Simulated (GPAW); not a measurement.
# NbRu (P4/mmm) in GPAW: further runs, part 2 of 3

GPAW 26.7.0. The steps go on from the part before.

## 4. Optical spectrum, PBE

This run uses another cell than the first one, of 15.51 Å³/atom, 1.041 times its volume.

File run.py:

```python
from ase.dft.bandgap import bandgap
from ase.io import read, write
from gpaw import GPAW, PW
from gpaw.response.df import DielectricFunction

atoms = read('POSCAR')

calc = GPAW(mode=PW(450),
            xc='PBE',
            kpts={'size': (7, 7, 6), 'gamma': True},
            occupations={'name': 'fermi-dirac', 'width': 0.05},
            nbands=28,
            convergence={'density': 1e-06},
            maxiter=150,
            txt='gpaw.txt')
atoms.calc = calc
energy = atoms.get_potential_energy()
calc.write('gs.gpw')
write('result.traj', atoms)
print(f'Energy: {energy:.6f} eV')
print('Fermi level:', round(calc.get_fermi_level(), 4), 'eV')
print(f'Gap: {bandgap(calc)[0]:.4f} eV, direct: {bandgap(calc, direct=True)[0]:.4f} eV')

dense = calc.fixed_density(kpts={'size': (17, 17, 15), 'gamma': True},
                           nbands=41, convergence={'bands': 35, 'eigenstates': 1e-7},
                           update_fermi_level=True, txt='dense.txt')
dense.write('dense.gpw', mode='all')

df = DielectricFunction('dense.gpw', frequencies={'type': 'nonlinear', 'domega0': 0.05, 'omega2': 10},
                        eta=0.1, ecut=50, nbands=35, rate='eta', txt='df.txt')
for direction in ['x', 'z']:
    df.get_dielectric_function(xc='RPA', direction=direction, filename=f'df_{direction}.csv')
```

File POSCAR:

```
NbRu
1.0
    3.0198681287      0.0000000000      0.0000000000
    0.0000000000      3.0198681287      0.0000000000
    0.0000000000      0.0000000000      3.4023847583
Ru Nb
1 1
Direct
    0.5000000000      0.5000000000      0.5000000000
    0.0000000000      0.0000000000      0.0000000000
```

Potentials or basis: GPAW PAW data sets (gpaw-data 1.2.1), pw.

The run is started by

```bash
$ OMP_NUM_THREADS=1 python run.py
```

gpaw.txt:

```text
__  _  _
 | _ |_)|_||  |
 |__||  | ||/\| - 26.7.0

Input parameters:
  mode=PW(ecut=450.00000000000006),
  convergence={'density': 1e-06},
  kpts=MonkhorstPack(size=(7, 7, 6), gamma=True),
  maxiter=150,
  nbands=28,
  occupations=Occupations(name='fermi-dirac', width=0.05),
  xc=XC(name='PBE')

Diagonalizing LCAO Hamiltonian
Converting LCAO to pw mode
   .------.
  /|      |
 * |      |
 | |  Ru  |
 | .------.
 |/      /
 Nb-----*

Atoms  # Å, Bohr magnetons
|   | symbol |        x |        y |        z |    initial magnetic moments |
|---|--------|----------|----------|----------|-----------------------------|
| 0 |     Ru | 1.509934 | 1.509934 | 1.701192 | ( 0.0000,  0.0000,  0.0000) |
| 1 |     Nb | 0.000000 | 0.000000 | 0.000000 | ( 0.0000,  0.0000,  0.0000) |

Unit cell  # Å
| periodic |        x |        y |        z |  lengths |    angles |
|----------|----------|----------|----------|----------|-----------|
|      yes | 3.019868 | 0.000000 | 0.000000 | 3.019868 | 90.000000 |
|      yes | 0.000000 | 3.019868 | 0.000000 | 3.019868 | 90.000000 |
|      yes | 0.000000 | 0.000000 | 3.402385 | 3.402385 | 90.000000 |

Number of symmetries: 16
Symmetry operations  # r_c * U_cc + t_c -> r_c
|    | kind |            matrix            |
|----|------|------------------------------|
|  0 |  E   |  1, 0, 0,  0, 1, 0,  0, 0, 1 |
|  1 |  σ   |  1, 0, 0,  0, 1, 0,  0, 0,-1 |
|  2 |  σ   |  1, 0, 0,  0,-1, 0,  0, 0, 1 |
|  3 |  C2  |  1, 0, 0,  0,-1, 0,  0, 0,-1 |
|  4 |  σ   |  0, 1, 0,  1, 0, 0,  0, 0, 1 |
|  5 |  C2  |  0, 1, 0,  1, 0, 0,  0, 0,-1 |
|  6 |  C4  |  0, 1, 0, -1, 0, 0,  0, 0, 1 |
|  7 |  S4  |  0, 1, 0, -1, 0, 0,  0, 0,-1 |
|  8 |  C4  |  0,-1, 0,  1, 0, 0,  0, 0, 1 |
|  9 |  S4  |  0,-1, 0,  1, 0, 0,  0, 0,-1 |
| 10 |  σ   |  0,-1, 0, -1, 0, 0,  0, 0, 1 |
| 11 |  C2  |  0,-1, 0, -1, 0, 0,  0, 0,-1 |
| 12 |  σ   | -1, 0, 0,  0, 1, 0,  0, 0, 1 |
| 13 |  C2  | -1, 0, 0,  0, 1, 0,  0, 0,-1 |
| 14 |  C2  | -1, 0, 0,  0,-1, 0,  0, 0, 1 |
| 15 |  i   | -1, 0, 0,  0,-1, 0,  0, 0,-1 |

BZ-sampling:
  Number of BZ points: 294
  Number of IBZ points: 40

  Monkhorst-Pack size: [7, 7, 6]
  Monkhorst-Pack shift: [0.0, 0.0, 0.08333333333333333]

K-points  # in reciprocal-cell coordinates
|     |                                coordinates |     weight |
|-----|--------------------------------------------|------------|
|   0 | (  0.00000000,   0.00000000,   0.00000000) | 0.00340136 |
|   1 | (  0.00000000,   0.00000000,   0.16666667) | 0.00680272 |
|   2 | (  0.00000000,   0.00000000,   0.33333333) | 0.00680272 |
|   3 | (  0.00000000,   0.00000000,   0.50000000) | 0.00340136 |
[... 53 lines left out ...]
    |   4d |  7.000 |      -5.203 |    1.254 |
    |    d |        |      22.008 |    1.254 |

    Using partial waves for Ru as LCAO basis

  Nb:
    name:    Niobium
    Z:       41.0
    valence: 13
    core:    28
    charge:  0.0  # [|e|]
    compensation charges:
      type: gauss
      rc: 0.40  # [Å]
      lmax: 2
    cutoffs:
      filter: 2.35  # [Å]
      core: 1.51  # [Å]
    projectors
    | kind |    occ | energy [eV] | rcut [Å] |
    |------|--------|-------------|----------|
    |   4s |  2.000 |     -58.361 |    1.323 |
    |   5s |  1.000 |      -3.980 |    1.323 |
    |   4p |  6.000 |     -34.526 |    1.323 |
    |   5p |  0.000 |      -1.111 |    1.323 |
    |   4d |  4.000 |      -3.041 |    1.244 |
    |    d |        |      24.171 |    1.244 |

    Using partial waves for Nb as LCAO basis

Reference energy: -227151.272772  # eV

eigensolver:
  PPCG
  Converge bands: occupied
  niter=2

density mixing:
  MSR1-Mixer
  Pratt-step length: 0.05
  Maximum mixing coefficient: 0.75
  Old densities: 10
  SVD Regularization: 0.005
  Good broyden scale: 1.0
  Trust region scale: 1.0
  Backstep threshold: 4.0
  History deletion threshold: 6.0
  Fourier metric: weight=20.0, sigma=0.015

occupation numbers:
  Fermi-Dirac:
    width: 0.0500  # eV

poisson solver:
  ecut: 3600.0000000000005  # eV

xc functional:
  name: PBE with 2 nearest neighbor stencil

convergence criteria:
- Maximum integral of absolute [dens]ity change: 1e-06 electrons / valence electron
- Maximum [total energy] change in last 3 cyles: 0.0005 eV / valence electron
- Maximum integral of absolute [eigenst]ate change: 4e-08 eV^2 / valence electron
maximum number of iterations: 150

SCF iterations
|iter     | |      energy | eigst |  dens |
|---------|-|-------------|-------|-------|
|iter:   1| |  -21.610254 | +0.07 |       |
|iter:   2| |  -21.352515 | -2.61 | -1.05 |
|iter:   3| |  -20.168345 | -1.54 | -1.09 |
|iter:   4| |  -20.179816 | -3.20 | -1.84 |
|iter:   5| |  -20.161477 | -3.69 | -1.95 |
|iter:   6| |  -20.160364 | -4.07 | -2.19 |
|iter:   7| |  -20.160321c| -5.83 | -3.36 |
|iter:   8| |  -20.160326c| -7.16 | -3.85 |
|iter:   9| |  -20.160326c| -7.73c| -4.24 |
|iter:  10| |  -20.160326c| -9.10c| -5.33 |
|iter:  11| |  -20.160326c| -9.60c| -5.82 |
|iter:  12| |  -20.160326c|-10.42c| -6.70c|

Converged in 12 steps
Energy contributions relative to reference atoms: (reference = -227151.272772)

Energy contributions:
  Kinetic:           0.883993
  Coulomb:          -8.830165
  Zero:             -0.256382
  External:          0.000000
  Xc:              -11.950337
  Entropy:          -0.014871
  Spinorbit:         0.000000
  ----------------------------
  Free energy:     -20.167761
  Extrapolated:    -20.160326

dipole moment: (-11.062573, -11.062573, -12.463832)  # |e|*Ang

Fermi level: 13.053
Eigenvalues  # (at kpt = [0.000, 0.000, 0.000])
| band index |      eig [eV] | occ [0-2] |
|------------|---------------|-----------|
|          0 |       -59.755 |     2.000 |
|        ... |               |           |
|          6 |       -18.132 |     2.000 |
|          7 |       -18.132 |     2.000 |
|          8 |         5.682 |     2.000 |
|          9 |         7.314 |     2.000 |
|         10 |         7.584 |     2.000 |
|         11 |        10.758 |     2.000 |
[... 8 lines left out ...]
|         20 |        23.079 |     0.000 |
|         21 |        23.079 |     0.000 |
|        ... |               |           |
|         27 |        34.074 |     0.000 |

No gap
No difference between direct/indirect transitions
# Writing to gs.gpw (mode='')
```

It took 3 min on 1 thread of Arm Neoverse V2, shared host; peak memory 0.54 GiB.

What came out:

```yaml
Free_energy: -20.1678 eV
Band_gap_on_the_k_mesh: none (metal or under the smearing width)
```

Dielectric function (mean over the directions given):
```
energy (eV)  real part  imaginary part
       0.51    -131.17           84.30
       1.15      -5.51           30.97
       1.77       6.38           28.11
       2.42       0.46           29.24
       3.04      -6.12           23.70
       3.69      -4.68           16.71
       4.30      -4.52           16.39
       4.94      -7.41           14.35
       5.53      -8.32            9.40
       6.15      -7.58            6.14
       6.87      -5.65            4.40
       7.55      -4.70            2.70
       8.16      -3.49            1.74
       8.80      -2.21            1.29
       9.47      -1.18            1.25
      10.06      -0.58            1.24
      10.67      -0.15            1.87
      11.31       0.01            1.83
      11.96      -0.11            1.79
      12.53      -0.16            2.19
      13.36       0.10            2.05
      13.97      -0.20            1.86
      14.61      -0.28            1.80
      15.26      -0.06            1.77
      15.94      -0.10            1.67
      16.64      -0.06            1.83
      17.36      -0.39            1.71
      18.12      -0.56            1.34
      18.90      -0.57            1.08
      19.87      -0.39            0.85
```

Caveat: the intraband term hangs on this k mesh; the long-wavelength limit can be off by several per cent where d states take part; independent-particle spectra lack excitons.

## 5. Optical spectrum, PBE

This run uses another cell than the first one, of 15.82 Å³/atom, 1.061 times its volume.

run.py is that of step 4.

File POSCAR:

```
NbRu
1.0
    3.0394782115      0.0000000000      0.0000000000
    0.0000000000      3.0394782115      0.0000000000
    0.0000000000      0.0000000000      3.4244787849
Ru Nb
1 1
Direct
    0.5000000000      0.5000000000      0.5000000000
    0.0000000000      0.0000000000      0.0000000000
```

Potentials or basis: GPAW PAW data sets (gpaw-data 1.2.1), pw.

The run is started by

```bash
$ OMP_NUM_THREADS=1 python run.py
```

gpaw.txt:

```text
__  _  _
 | _ |_)|_||  |
 |__||  | ||/\| - 26.7.0

Input parameters:
  mode=PW(ecut=450.00000000000006),
  convergence={'density': 1e-06},
  kpts=MonkhorstPack(size=(7, 7, 6), gamma=True),
  maxiter=150,
  nbands=28,
  occupations=Occupations(name='fermi-dirac', width=0.05),
  xc=XC(name='PBE')

Diagonalizing LCAO Hamiltonian
Converting LCAO to pw mode
   .------.
  /|      |
 * |      |
 | | Ru   |
 | .------.
 |/      /
 Nb-----*

Atoms  # Å, Bohr magnetons
|   | symbol |        x |        y |        z |    initial magnetic moments |
|---|--------|----------|----------|----------|-----------------------------|
| 0 |     Ru | 1.519739 | 1.519739 | 1.712239 | ( 0.0000,  0.0000,  0.0000) |
| 1 |     Nb | 0.000000 | 0.000000 | 0.000000 | ( 0.0000,  0.0000,  0.0000) |

Unit cell  # Å
| periodic |        x |        y |        z |  lengths |    angles |
|----------|----------|----------|----------|----------|-----------|
|      yes | 3.039478 | 0.000000 | 0.000000 | 3.039478 | 90.000000 |
[... 162 lines left out ...]
|iter:   4| |  -20.179153 | -3.37 | -1.87 |
|iter:   5| |  -20.183588c| -3.74 | -2.16 |
|iter:   6| |  -20.176185c| -4.06 | -2.08 |
|iter:   7| |  -20.176138c| -5.77 | -3.31 |
|iter:   8| |  -20.176143c| -7.06 | -3.80 |
|iter:   9| |  -20.176143c| -7.63c| -4.19 |
|iter:  10| |  -20.176143c| -8.98c| -5.28 |
|iter:  11| |  -20.176143c| -9.52c| -5.78 |
|iter:  12| |  -20.176143c|-10.32c| -6.63c|

Converged in 12 steps
Energy contributions relative to reference atoms: (reference = -227151.272772)

Energy contributions:
  Kinetic:          -2.608720
  Coulomb:          -6.039341
  Zero:             -0.244196
  External:          0.000000
  Xc:              -11.276373
  Entropy:          -0.015024
  Spinorbit:         0.000000
  ----------------------------
  Free energy:     -20.183655
  Extrapolated:    -20.176143

dipole moment: (-11.136813, -11.136813, -12.547476)  # |e|*Ang

Fermi level: 12.728
Eigenvalues  # (at kpt = [0.000, 0.000, 0.000])
| band index |      eig [eV] | occ [0-2] |
|------------|---------------|-----------|
|          0 |       -60.054 |     2.000 |
|        ... |               |           |
|          6 |       -18.492 |     2.000 |
|          7 |       -18.492 |     2.000 |
|          8 |         5.434 |     2.000 |
|          9 |         7.146 |     2.000 |
|         10 |         7.408 |     2.000 |
|         11 |        10.494 |     2.000 |
[... 8 lines left out ...]
|         20 |        22.610 |     0.000 |
|         21 |        22.610 |     0.000 |
|        ... |               |           |
|         27 |        33.414 |     0.000 |

No gap
No difference between direct/indirect transitions
# Writing to gs.gpw (mode='')
```

stdout:

```text
Energy: -20.176143 eV
Fermi level: 12.7281 eV
Gap: 0.0000 eV, direct: 0.0000 eV
```

Wall time 3 min (1 thread of Arm Neoverse V2, shared host); peak memory 0.54 GiB.

What came out:

```
Free energy            : -20.1837 eV
Band gap on the k mesh : none (metal or under the smearing width)
```

Dielectric function (mean over the directions given):
| energy (eV) | real part | imaginary part |
| --- | --- | --- |
| 0.51 | -120.42 | 79.93 |
| 0.88 | -22.81 | 32.71 |
| 1.43 | 0.55 | 27.64 |
| 1.89 | 5.85 | 29.01 |
| 2.42 | 0.56 | 28.73 |
| 2.79 | -3.83 | 27.12 |
| 3.30 | -5.81 | 19.16 |
| 3.76 | -3.45 | 16.50 |
| 4.30 | -4.74 | 16.19 |
| 4.79 | -7.27 | 14.68 |
| 5.16 | -9.04 | 11.41 |
| 5.68 | -8.17 | 8.06 |
| 6.15 | -7.24 | 5.56 |
| 6.63 | -5.78 | 4.51 |
| 7.12 | -5.33 | 3.39 |
| 7.55 | -4.44 | 2.58 |
| 8.07 | -3.35 | 1.69 |
| 8.52 | -2.44 | 1.33 |
| 9.08 | -1.58 | 1.16 |
| 9.56 | -1.10 | 1.31 |
| 9.96 | -0.42 | 1.38 |
| 10.46 | -0.15 | 1.92 |
| 10.88 | -0.32 | 1.79 |
| 11.41 | -0.28 | 2.15 |
| 11.96 | 0.04 | 2.11 |
| 12.30 | -0.25 | 2.21 |
| 12.77 | -0.23 | 1.79 |
| 13.36 | -0.31 | 2.03 |
| 13.85 | -0.15 | 1.78 |
| 14.35 | -0.31 | 1.80 |
| 14.73 | -0.23 | 1.67 |
| 15.26 | -0.20 | 1.71 |
| 15.80 | -0.16 | 1.65 |
| 16.36 | -0.03 | 1.75 |
| 16.93 | -0.35 | 1.72 |
| 17.36 | -0.46 | 1.63 |
| 17.96 | -0.52 | 1.35 |
| 18.58 | -0.55 | 1.11 |
| 19.22 | -0.45 | 0.91 |
| 19.87 | -0.40 | 0.77 |

Caveat: the intraband term hangs on this k mesh; the long-wavelength limit can be off by several per cent where d states take part; independent-particle spectra lack excitons.

(Part 2 of 3 ends here.)
